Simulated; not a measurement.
# GeH2+ (doublet): one geometry, many settings at scale of all distances = 1.498

What do other methods and options give for GeH2+ (doublet) at this geometry, and how long do they take?

The runs use an electronic-structure code, Gaussian basis; the settings change from run to run.

20 further runs of the same task are left out: 17 that didn't finish, 3 set aside as unsound or not needed.

## 1. The geometry

The geometry derives from a PBE0/def2-TZVP stationary point (not a proven minimum). All distances are scaled together. No spin-orbit coupling is included. The filled d shell of Ge may be among the frozen orbitals whatever the setting's name suggests; the logs give the count.

3 atoms, charge 1, spin multiplicity 2.

Atoms are counted from 1 here; the program's logs count them from 0.

No contacts short enough for the rule that draws bonds.

## 2. MRCISD+Q(relaxed)(3,3)/cc-pVDZ

Input file in.yaml:

```yaml
crystal:
  periodic: [false, false, false]
  atoms:
    - {symbol: Ge, position_ang: [0.000000, -0.030949, 0.000000]}
    - {symbol: H, position_ang: [0.000000, 1.115201, -2.022093]}
    - {symbol: H, position_ang: [0.000000, 1.115201, 2.022093]}
basis:
  gaussian: {orbitals: cc-pVDZ}
total_charge: 1
magnetization: {spin_polarized: false, initial_magnetization: 1}
correlation: {method: fic_mrcisd_q_relaxed, electrons: outside_noble_gas, active_space: {window: {electrons: 3, orbitals: 3}}}
```

Started as:

```sh
> dft run in.yaml --threads 1 --pin off --events-out ev --progress --plain --max-ram 2393MiB
```

Log, shortened:

```text
Functional definition: HF
  name "HF"
  cite "Fock, Z. Phys. 61, 126 (1930) doi:10.1007/BF01340294"
  parent pbe
[...]
413 factors; integrals over basis functions are off by at most 1.2e-3 eV
[...]
mean field -56491.36432908 eV, -2076.0193478718 hartree, gradient 1.1e-6 eV, S^2 0.750000; 6 other end points of the search recorded, 0 dependent functions left out
[...]
reference -56490.86635446 eV, -2076.0010476420 hartree; 17, 16 occupied and 20, 21 virtual orbitals, 413 factors
state -56492.47507833 eV, -2076.0601671538 hartree
contracted CI cycle   1: correlation 0.00000000 eV, 0.0000000000 hartree, residual 7.29e0 eV
contracted CI cycle   2: correlation -1.52054317 eV, -0.0558789308 hartree, residual 1.70e0 eV
contracted CI cycle   3: correlation -1.62421570 eV, -0.0596888262 hartree, residual 9.62e-1 eV
contracted CI cycle   4: correlation -1.66844530 eV, -0.0613142340 hartree, residual 6.67e-1 eV
contracted CI cycle   5: correlation -1.69438401 eV, -0.0622674640 hartree, residual 5.96e-1 eV
contracted CI cycle   6: correlation -1.71218332 eV, -0.0629215765 hartree, residual 3.68e-1 eV
contracted CI cycle   7: correlation -1.71741465 eV, -0.0631138243 hartree, residual 1.90e-1 eV
contracted CI cycle   8: correlation -1.71906767 eV, -0.0631745717 hartree, residual 1.26e-1 eV
contracted CI cycle   9: correlation -1.71988173 eV, -0.0632044877 hartree, residual 9.56e-2 eV
contracted CI cycle  10: correlation -1.72020414 eV, -0.0632163361 hartree, residual 5.01e-2 eV
contracted CI cycle  11: correlation -1.72028920 eV, -0.0632194619 hartree, residual 2.16e-2 eV
contracted CI cycle  12: correlation -1.72030497 eV, -0.0632200416 hartree, residual 1.03e-2 eV
contracted CI cycle  13: correlation -1.72030857 eV, -0.0632201740 hartree, residual 5.03e-3 eV
contracted CI cycle  14: correlation -1.72030939 eV, -0.0632202038 hartree, residual 2.42e-3 eV
contracted CI cycle  15: correlation -1.72030955 eV, -0.0632202100 hartree, residual 1.04e-3 eV
contracted CI cycle  16: correlation -1.72030958 eV, -0.0632202111 hartree, residual 4.31e-4 eV
state -56492.47507833 eV, -2076.0601671538 hartree; corrected -56494.40914144 eV, -2076.1312426621 hartree
Total energy: -56494.40914144 eV, -2076.1312426621 hartree
```

It took 8.5 s on 1 thread of Intel Xeon at 2.50GHz, shared host.

From the report: 9 determinants; active occupations 1.83, 1.00, 0.17.

## 3. CCSDT on UHF/6-31G

Input file in.yaml:

```yaml
crystal:
  periodic: [false, false, false]
  atoms:
    - {symbol: Ge, position_ang: [0.000000, -0.030949, 0.000000]}
    - {symbol: H, position_ang: [0.000000, 1.115201, -2.022093]}
    - {symbol: H, position_ang: [0.000000, 1.115201, 2.022093]}
basis:
  gaussian: {orbitals: 6-31G, point_charges: [{charge: 1.00, position_ang: [3.565, -0.908, 0.778]}]}
total_charge: 1
magnetization: {spin_polarized: true, initial_magnetization: 1}
correlation: {method: ccsdt, electrons: outside_noble_gas}
```

Launched as before.

Log, shortened:

```text
Functional definition: HF
  name "HF"
  cite "Fock, Z. Phys. 61, 126 (1930) doi:10.1007/BF01340294"
  parent pbe
[...]
503 factors; integrals over basis functions are off by at most 1.0e-7 eV
[...]
mean field -56479.92380681 eV, -2075.5989164329 hartree, gradient 1.5e-6 eV, S^2 1.272702; 18 other end points of the search recorded, 0 dependent functions left out
determinant -56479.92380681 eV, -2075.5989164329 hartree, with singles and doubles -56481.60260243 eV, -2075.6606110341 hartree
determinant -56479.91483397 eV, -2075.5985866872 hartree, with singles and doubles -56481.04966269 eV, -2075.6402908733 hartree
determinant -56479.82849983 eV, -2075.5954139658 hartree, with singles and doubles -56480.76391771 eV, -2075.6297899391 hartree
determinant -56479.75641775 eV, -2075.5927649986 hartree, with singles and doubles -56480.96578106 eV, -2075.6372082805 hartree
[...]
determinant -56479.35598091 eV, -2075.5780492161 hartree, with singles and doubles -56480.53533762 eV, -2075.6213897755 hartree
determinant -56477.29319696 eV, -2075.5022433041 hartree, with singles and doubles -56480.08946585 eV, -2075.6050042903 hartree
determinant -56479.46144282 eV, -2075.5819248697 hartree, with singles and doubles -56481.54634695 eV, -2075.6585436832 hartree
determinant -56479.44019903 eV, -2075.5811441749 hartree, with singles and doubles -56481.53226862 eV, -2075.6580263142 hartree
14 core orbitals not correlated: weight in the atoms' cores, before any rotation towards them, 1.000 or more for the frozen orbitals, at most 0.000 for the correlated occupied ones
reference -56479.92380681 eV, -2075.5989164329 hartree; 3, 2 occupied and 16, 17 virtual orbitals, 503 factors
second order -0.71675156 eV of doubles, -0.00000000 eV of singles
cycle   1  -0.98269527 eV  change   -2.7e-1 eV  update   7.2e-2
[...]
cycle  34  -1.80427591 eV  change   -1.7e-8 eV  update   4.7e-7
Total energy: -56481.72808272 eV, -2075.6652223496 hartree
```

It took 26 s on 1 thread of Intel Xeon at 2.50GHz, shared host.

From the report: ⟨S²⟩ of the determinant 1.273 (pure doublet: 0.75); correlation -1.8043 eV; T1 0.124; largest double amplitude 0.22. The determinant is far from a pure spin state, so its energy mixes those of several spin states (harmless only where they are near-degenerate, as at dissociation).

## 4. BCCD on ROHF/pcseg-2

Input file in.yaml:

```yaml
crystal:
  periodic: [false, false, false]
  atoms:
    - {symbol: Ge, position_ang: [0.000000, -0.030949, 0.000000]}
    - {symbol: H, position_ang: [0.000000, 1.115201, -2.022093]}
    - {symbol: H, position_ang: [0.000000, 1.115201, 2.022093]}
basis:
  gaussian: {orbitals: pcseg-2}
total_charge: 1
magnetization: {spin_polarized: false, initial_magnetization: 1}
correlation: {method: bccd, electrons: outside_noble_gas}
output: {forces: true}
```

Same command.

Log, shortened:

```text
Functional definition: HF
  name "HF"
  cite "Fock, Z. Phys. 61, 126 (1930) doi:10.1007/BF01340294"
  parent pbe
[...]
438 factors; integrals over basis functions are off by at most 1.2e-3 eV
[...]
mean field -56492.59967959 eV, -2076.0647461657 hartree, gradient 8.2e-6 eV, S^2 0.750000; 9 other end points of the search recorded, 0 dependent functions left out
[...]
determinant -56492.59967959 eV, -2076.0647461657 hartree, with singles and doubles -56495.67627944 eV, -2076.1778091248 hartree
determinant -56492.10616620 eV, -2076.0466098830 hartree, with singles and doubles -56495.77399486 eV, -2076.1814001000 hartree
determinant -56490.60438012 eV, -2075.9914202625 hartree, with singles and doubles -56494.80670343 eV, -2076.1458527955 hartree
determinant -56489.88151416 eV, -2075.9648554285 hartree, with singles and doubles -56494.49632002 eV, -2076.1344464156 hartree
[...]
14 core orbitals not correlated: weight in the atoms' cores, before any rotation towards them, 1.000 or more for the frozen orbitals, at most 0.000 for the correlated occupied ones
reference -56492.10616620 eV, -2076.0466098830 hartree; 3, 2 occupied and 54, 55 virtual orbitals, 438 factors
second order -2.47632416 eV of doubles, -0.19315298 eV of singles
cycle   1  -3.59232917 eV  change   -2.2e-2 eV  update   1.2e-2
[...]
cycle  17  -3.59269768 eV  change   -1.4e-8 eV  update   6.1e-7
WARN: the results are in doubt because among natural orbitals full CI differs from the method by -0.120 eV
[...]
Total energy: -56495.69886388 eV, -2076.1786390875 hartree
Atom 0 at     0.000000    -0.030949     0.000000 Å, force    -0.000000     1.833542    -0.000021 eV/Å
Atom 1 at     0.000000     1.115201    -2.022093 Å, force    -0.000000    -0.916777     1.606806 eV/Å
Atom 2 at     0.000000     1.115201     2.022093 Å, force     0.000000    -0.916765    -1.606785 eV/Å
Dipole moment:     0.000000     0.037130     0.000002 e Å
In doubt: among natural orbitals full CI differs from the method by -0.120 eV
```

Wall time 45 s (1 thread of Intel Xeon at 2.50GHz, shared host); peak memory 0.3 GiB.

From the report: correlation -3.5927 eV; largest double amplitude 0.14. The program marks this result as in doubt; its last lines say why.

## 5. CCSD on UHF/aug-cc-pVDZ

Input file in.yaml:

```yaml
crystal:
  periodic: [false, false, false]
  atoms:
    - {symbol: Ge, position_ang: [0.000000, -0.030949, 0.000000]}
    - {symbol: H, position_ang: [0.000000, 1.115201, -2.022093]}
    - {symbol: H, position_ang: [0.000000, 1.115201, 2.022093]}
basis:
  gaussian: {orbitals: aug-cc-pVDZ}
total_charge: 1
magnetization: {spin_polarized: true, initial_magnetization: 1}
correlation: {method: ccsd, electrons: outside_noble_gas}
output: {forces: true}
```

Same command.

Log, shortened:

```text
Functional definition: HF
  name "HF"
  cite "Fock, Z. Phys. 61, 126 (1930) doi:10.1007/BF01340294"
  parent pbe
[...]
576 factors; integrals over basis functions are off by at most 4.9e-4 eV
[...]
mean field -56492.08458792 eV, -2076.0458168959 hartree, gradient 3.8e-6 eV, S^2 1.241274; 17 other end points of the search recorded, 0 dependent functions left out
determinant -56492.08458792 eV, -2076.0458168959 hartree, with singles and doubles -56494.40654851 eV, -2076.1311473734 hartree
determinant -56491.95179105 eV, -2076.0409367010 hartree, with singles and doubles -56494.17184735 eV, -2076.1225222649 hartree
determinant -56491.63253886 eV, -2076.0292043993 hartree, with singles and doubles -56493.12455462 eV, -2076.0840349673 hartree
determinant -56491.54087956 eV, -2076.0258359823 hartree, with singles and doubles -56493.39999025 eV, -2076.0941570398 hartree
[...]
determinant -56491.66587256 eV, -2076.0304293902 hartree, with singles and doubles -56494.33913858 eV, -2076.1286701043 hartree
14 core orbitals not correlated: weight in the atoms' cores, before any rotation towards them, 1.000 or more for the frozen orbitals, at most 0.000 for the correlated occupied ones
reference -56492.08458792 eV, -2076.0458168959 hartree; 3, 2 occupied and 37, 38 virtual orbitals, 576 factors
second order -1.26470941 eV of doubles, -0.00000000 eV of singles
cycle   1  -2.36064146 eV  change   -4.4e-6 eV  update   4.4e-6
[...]
cycle   8  -2.36066708 eV  change   -1.3e-7 eV  update   3.1e-7
[...]
Total energy: -56494.44525500 eV, -2076.1325698108 hartree
Atom 0 at     0.000000    -0.030949     0.000000 Å, force    -0.000000     1.695769     0.000004 eV/Å
Atom 1 at     0.000000     1.115201    -2.022093 Å, force    -0.000000    -0.847883     1.483037 eV/Å
Atom 2 at     0.000000     1.115201     2.022093 Å, force    -0.000000    -0.847885    -1.483041 eV/Å
Dipole moment:     0.000000     0.018860    -0.000000 e Å
```

Run time: 37 s. Hardware: 1 thread of Intel Xeon at 2.50GHz, shared host.

From the report: ⟨S²⟩ of the determinant 1.241 (pure doublet: 0.75); correlation -2.3607 eV; T1 0.103; largest double amplitude 0.14.

## 6. All runs side by side

Where basis and cores are those of an earlier FCI/aug-cc-pVDZ run (-56494.6007 eV), and the state is the same kind, the miss against it is given. † marks a result that the program doubts.

```tsv
level	correlated	functions	energy (eV)	from FCI (meV)	time
MRCISD+Q(relaxed)(3,3)/cc-pVDZ	outside noble gas	37	-56494.4091		8.5 s
CCSDT on UHF/6-31G (beside a point charge)	outside noble gas	33	-56481.7281		26 s
BCCD on ROHF/pcseg-2 †	outside noble gas	71	-56495.6989		45 s
CCSD on UHF/aug-cc-pVDZ	outside noble gas	54	-56494.4453	155.4	37 s
```

## 7. Results

| quantity | value |
| --- | --- |
| runs | 4 |
| quickest | MRCISD+Q(relaxed)(3,3)/cc-pVDZ, 8.5 s |
| slowest | BCCD on ROHF/pcseg-2 †, 45 s |

What this shows: Total energies in different bases, with other cores or another treatment of relativity can't be set against each other. BCCD on ROHF/pcseg-2 † took 5 times as long as MRCISD+Q(relaxed)(3,3)/cc-pVDZ; the jobs differ in more than the method.
